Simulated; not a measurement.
# H₅InO₃S: a spread of methods and bases, part 2 of 2

Gaussian basis; the settings change from run to run. Earlier steps stand in the parts before.

### Step 6. B3LYP/ANO-RCC-VTZP

This run has coordinates scaled by 1.12, D3(BJ) with three-body dispersion.

The input, in.yaml:

```yaml
crystal:
  periodic: [false, false, false]
  atoms:
    - {symbol: O, position_ang: [-1.300632, -1.553964, 0.833809]}
    - {symbol: In, position_ang: [-0.005350, 0.266321, 0.506429]}
    - {symbol: O, position_ang: [1.977478, 0.107140, 1.493174]}
    - {symbol: O, position_ang: [0.093624, -1.109194, -1.718398]}
    - {symbol: S, position_ang: [-1.178165, 2.512849, -0.342695]}
    - {symbol: H, position_ang: [-1.057602, -2.122672, 1.712064]}
    - {symbol: H, position_ang: [2.482371, 1.050765, 1.589640]}
    - {symbol: H, position_ang: [-0.566161, -1.826142, -1.215500]}
    - {symbol: H, position_ang: [0.104663, 3.298611, -0.314781]}
    - {symbol: H, position_ang: [-0.457154, -0.680943, -2.540495]}
basis:
  gaussian: {orbitals: ANO-RCC-VTZP}
hamiltonian: {xc: {name: B3LYP}, dispersion: d3bjatm}
output: {forces: true}
```

Launch:

```console
dft run in.yaml --threads 4 --pin off --events-out ev --progress --plain --max-ram 10444MiB
```

The program printed, shortened:

```text
Functional definition: B3LYP
  name "B3LYP"
  cite "Stephens, Devlin, Chabalowski & Frisch, J. Phys. Chem. 98, 11623 (1994) doi:10.1021/j100096a001"
  cite "Becke, Phys. Rev. A 38, 3098 (1988) doi:10.1103/PhysRevA.38.3098"
  cite "Lee, Yang & Parr, Phys. Rev. B 37, 785 (1988) doi:10.1103/PhysRevB.37.785"
  cite "Vosko, Wilk & Nusair, Can. J. Phys. 58, 1200 (1980) doi:10.1139/p80-159"
[...]
2028 factors; their error is unknown
[...]
mean field -177126.40877494 eV, -6509.2754618870 hartree, gradient 3.9e-5 eV, S^2 0.000000; 0 other end points of the search recorded, 0 dependent functions left out
[...]
reference -177126.40915351 eV, -6509.2754757992 hartree; 47, 47 occupied and 215, 215 virtual orbitals, 2028 factors
Total energy: -177126.73438582 eV, -6509.2874278663 hartree
Relativity: scalar
Atom 0 at    -1.300632    -1.553964     0.833809 Å, force     1.958438    -0.409316     2.467380 eV/Å
Atom 1 at    -0.005350     0.266321     0.506429 Å, force     0.257439    -0.709086     0.456987 eV/Å
Atom 2 at     1.977478     0.107140     1.493174 Å, force    -0.098900     3.336959    -0.580447 eV/Å
Atom 3 at     0.093624    -1.109194    -1.718398 Å, force    -3.953058    -0.536008    -0.599527 eV/Å
Atom 4 at    -1.178165     2.512849    -0.342695 Å, force     2.982704    -0.003154     0.545625 eV/Å
Atom 5 at    -1.057602    -2.122672     1.712064 Å, force    -0.658355     2.250416    -3.190603 eV/Å
Atom 6 at     2.482371     1.050765     1.589640 Å, force    -2.058001    -3.307309    -0.486827 eV/Å
Atom 7 at    -0.566161    -1.826142    -1.215500 Å, force     2.047355     2.578192    -1.736179 eV/Å
Atom 8 at     0.104663     3.298611    -0.314781 Å, force    -2.275175    -1.495646    -0.024481 eV/Å
Atom 9 at    -0.457154    -0.680943    -2.540495 Å, force     1.797552    -1.705049     3.148072 eV/Å
Dipole moment:    -0.027789     0.154084    -0.349227 e Å
```

It took 15 s on 4 threads of Arm Neoverse V2, shared host; peak memory 1.4 GiB.

Largest force 4.034 eV/Å, dipole 1.84 D.

### Step 7. RPBE/ANO-RCC-VTZP

This run has coordinates scaled by 0.96.

The input, in.yaml:

```yaml
crystal:
  periodic: [false, false, false]
  atoms:
    - {symbol: O, position_ang: [-1.114827, -1.331969, 0.714694]}
    - {symbol: In, position_ang: [-0.004585, 0.228275, 0.434082]}
    - {symbol: O, position_ang: [1.694981, 0.091834, 1.279864]}
    - {symbol: O, position_ang: [0.080249, -0.950738, -1.472912]}
    - {symbol: S, position_ang: [-1.009856, 2.153870, -0.293739]}
    - {symbol: H, position_ang: [-0.906516, -1.819433, 1.467483]}
    - {symbol: H, position_ang: [2.127747, 0.900655, 1.362548]}
    - {symbol: H, position_ang: [-0.485281, -1.565264, -1.041857]}
    - {symbol: H, position_ang: [0.089711, 2.827380, -0.269812]}
    - {symbol: H, position_ang: [-0.391846, -0.583666, -2.177567]}
basis:
  gaussian: {orbitals: ANO-RCC-VTZP}
hamiltonian: {xc: {name: RPBE}}
output: {forces: true}
```

The command is unchanged.

The program printed, shortened:

```text
Functional definition: RPBE
  name "RPBE"
  cite "Hammer, Hansen & Nørskov, Phys. Rev. B 59, 7413 (1999) doi:10.1103/PhysRevB.59.7413"
  cite "Perdew, Burke & Ernzerhof, Phys. Rev. Lett. 77, 3865 (1996) doi:10.1103/PhysRevLett.77.3865"
[...]
1893 factors; their error is unknown
[...]
mean field -177122.40519980 eV, -6509.1283332143 hartree, gradient 4.4e-5 eV, S^2 0.000000; 0 other end points of the search recorded, 0 dependent functions left out
[...]
reference -177122.40528792 eV, -6509.1283364528 hartree; 47, 47 occupied and 215, 215 virtual orbitals, 1893 factors
Total energy: -177122.40528792 eV, -6509.1283364528 hartree
Relativity: scalar
Atom 0 at    -1.114827    -1.331969     0.714694 Å, force    -2.030167    -0.555836    -1.481933 eV/Å
Atom 1 at    -0.004585     0.228275     0.434082 Å, force    -0.291343     1.156908    -0.174173 eV/Å
Atom 2 at     1.694981     0.091834     1.279864 Å, force     1.106614    -2.483510     0.917053 eV/Å
Atom 3 at     0.080249    -0.950738    -1.472912 Å, force     2.889779     0.051507    -0.101811 eV/Å
Atom 4 at    -1.009856     2.153870    -0.293739 Å, force    -2.449888     0.680061    -0.630979 eV/Å
Atom 5 at    -0.906516    -1.819433     1.467483 Å, force     0.471188    -1.585938     2.255342 eV/Å
Atom 6 at     2.127747     0.900655     1.362548 Å, force     1.455214     2.344270     0.343994 eV/Å
Atom 7 at    -0.485281    -1.565264    -1.041857 Å, force    -1.437593    -1.750288     0.999799 eV/Å
Atom 8 at     0.089711     2.827380    -0.269812 Å, force     1.587552     1.057336     0.015536 eV/Å
Atom 9 at    -0.391846    -0.583666    -2.177567 Å, force    -1.301355     1.085491    -2.142828 eV/Å
Dipole moment:     0.045119     0.027861    -0.288050 e Å
```

Run time: 8 s. Hardware: 4 threads of Arm Neoverse V2, shared host; peak memory 0.64 GiB.

Largest force 2.892 eV/Å, dipole 1.41 D.

### Step 8. HF/def2-SVPD

Options: a grid of angular degree 23.

The input, in.yaml:

```yaml
crystal:
  periodic: [false, false, false]
  atoms:
    - {symbol: O, position_ang: [-1.161278, -1.387468, 0.744472]}
    - {symbol: In, position_ang: [-0.004776, 0.237786, 0.452169]}
    - {symbol: O, position_ang: [1.765605, 0.095661, 1.333191]}
    - {symbol: O, position_ang: [0.083593, -0.990352, -1.534284]}
    - {symbol: S, position_ang: [-1.051933, 2.243615, -0.305978]}
    - {symbol: H, position_ang: [-0.944287, -1.895243, 1.528629]}
    - {symbol: H, position_ang: [2.216403, 0.938183, 1.419321]}
    - {symbol: H, position_ang: [-0.505501, -1.630484, -1.085268]}
    - {symbol: H, position_ang: [0.093449, 2.945188, -0.281055]}
    - {symbol: H, position_ang: [-0.408173, -0.607985, -2.268299]}
basis:
  gaussian: {orbitals: def2-SVPD, final_grid: {core_spheres: 8, valence_spheres: 7, degree: 23}}
hamiltonian: {xc: {name: HF}}
output: {forces: true}
```

Launched as before.

The program printed, shortened:

```text
Functional definition: HF
  name "HF"
  cite "Fock, Z. Phys. 61, 126 (1930) doi:10.1007/BF01340294"
  parent pbe
[...]
1731 factors; integrals over basis functions are off by at most 1.1e-3 eV
[...]
mean field -22151.18138492 eV, -814.0409012857 hartree, gradient 2.3e-5 eV, S^2 0.000000; 0 other end points of the search recorded, 0 dependent functions left out
[...]
reference -22151.18138492 eV, -814.0409012857 hartree; 33, 33 occupied and 135, 135 virtual orbitals, 1731 factors
Total energy: -22151.18138492 eV, -814.0409012857 hartree
Atom 0 at    -1.161278    -1.387468     0.744472 Å, force     0.252029    -0.560943     1.035373 eV/Å
Atom 1 at    -0.004776     0.237786     0.452169 Å, force    -0.027333    -0.421681    -0.017054 eV/Å
Atom 2 at     1.765605     0.095661     1.333191 Å, force     0.515872     1.141785     0.085617 eV/Å
Atom 3 at     0.083593    -0.990352    -1.534284 Å, force    -1.181086    -0.208076    -0.233805 eV/Å
Atom 4 at    -1.051933     2.243615    -0.305978 Å, force     0.055740     0.501428    -0.082908 eV/Å
Atom 5 at    -0.944287    -1.895243     1.528629 Å, force    -0.387273     0.352872    -0.790939 eV/Å
Atom 6 at     2.216403     0.938183     1.419321 Å, force    -0.212293    -0.958007     0.043712 eV/Å
Atom 7 at    -0.505501    -1.630484    -1.085268 Å, force     0.647463     0.543464    -0.615195 eV/Å
Atom 8 at     0.093449     2.945188    -0.281055 Å, force    -0.194040     0.039871    -0.048149 eV/Å
Atom 9 at    -0.408173    -0.607985    -2.268299 Å, force     0.530921    -0.430713     0.623348 eV/Å
Dipole moment:     0.037873     0.109441    -0.322580 e Å
```

Wall time 1.9 s (4 threads of Arm Neoverse V2, shared host); peak memory 0.51 GiB.

Largest force 1.256 eV/Å, dipole 1.65 D.

### Step 9. revPBE0/STO-3G

This run has unrestricted orbitals, relativity set to scalar, high accuracy.

in.yaml, as its differences from that of step 8:

```diff
@@ -14,4 +14,5 @@
 basis:
-  gaussian: {orbitals: def2-SVPD, final_grid: {core_spheres: 8, valence_spheres: 7, degree: 23}}
-hamiltonian: {xc: {name: HF}}
-output: {forces: true}
+  gaussian: {orbitals: STO-3G}
+magnetization: {spin_polarized: true, initial_magnetization: 0}
+hamiltonian: {xc: {name: revPBE0}, pseudopotentials: {relativity: scalar}}
+accuracy: high
```

Launched as before.

The program printed, shortened:

```text
Functional definition: revPBE0
  name "revPBE0"
  cite "Zhang & Yang, Phys. Rev. Lett. 80, 890 (1998) doi:10.1103/PhysRevLett.80.890"
  cite "Adamo & Barone, J. Chem. Phys. 110, 6158 (1999) doi:10.1063/1.478522"
  cite "Perdew, Burke & Ernzerhof, Phys. Rev. Lett. 77, 3865 (1996) doi:10.1103/PhysRevLett.77.3865"
[...]
1153 factors; integrals over basis functions are off by at most 4.0e-9 eV
[...]
mean field -174183.98531619 eV, -6401.1433942242 hartree, gradient 4.6e-8 eV, S^2 0.000000; 0 other end points of the search recorded, 0 dependent functions left out
reference -174183.98531869 eV, -6401.1433943161 hartree; 47, 47 occupied and 9, 9 virtual orbitals, 1153 factors
Total energy: -174183.98531869 eV, -6401.1433943161 hartree
Relativity: scalar
```

Wall time 2.8 s (4 threads of Arm Neoverse V2, shared host); peak memory 0.38 GiB.

⟨S²⟩ 0.000.

### Step 10. All runs side by side

| level | charge | multiplicity | geometry | functions | energy (eV) | time |
| --- | --- | --- | --- | --- | --- | --- |
| revPBE/ANO-RCC-VTZP | 0 | 1 | scaled | 262 | -177115.292 | 8 s |
| BHLYP/def2-SVP | 0 | 1 | shaken | 111 | -22214.075 | 5.5 s |
| r2SCAN0/def2-TZVPD | 1 | 2 | relaxed | 267 | -22224.150 | 43 s |
| PBE0-DH/def2-SVP | 0 | 1 | relaxed | 111 | -22211.162 | 1.9 s |
| B3LYP/ANO-RCC-VTZP | 0 | 1 | scaled | 262 | -177126.734 | 15 s |
| RPBE/ANO-RCC-VTZP | 0 | 1 | scaled | 262 | -177122.405 | 8 s |
| HF/def2-SVPD | 0 | 1 | relaxed | 168 | -22151.181 | 1.9 s |
| revPBE0/STO-3G | 0 | 1 | relaxed | 56 | -174183.985 | 2.8 s |

### Step 11. Outcome

This closing draws on all 2 parts.

```
                                         quantity                     value
                                             runs                         8
                                         quickest   PBE0-DH/def2-SVP, 1.9 s
                                          slowest  r2SCAN0/def2-TZVPD, 43 s
spread of total energies, same state and geometry               152032.8 eV
```

In words: Run time spans a factor of 22, from PBE0-DH/def2-SVP to r2SCAN0/def2-TZVPD. The jobs differ in tasks and options as well as level. Total energies at one charge and spin differ by 152033 eV between levels, so only differences within one level mean anything. Some of these runs are scalar-relativistic and others not, which shifts the totals of all-electron atoms past neon by eV; core potentials, where a basis has them, take the core out of the total altogether. At the PBE0-D4/def2-TZVP geometry and in the same state, runs without warnings or point charges leave forces up to 1.26 eV/Å (HF/def2-SVPD), against 23.2 eV/Å where the atoms were moved.
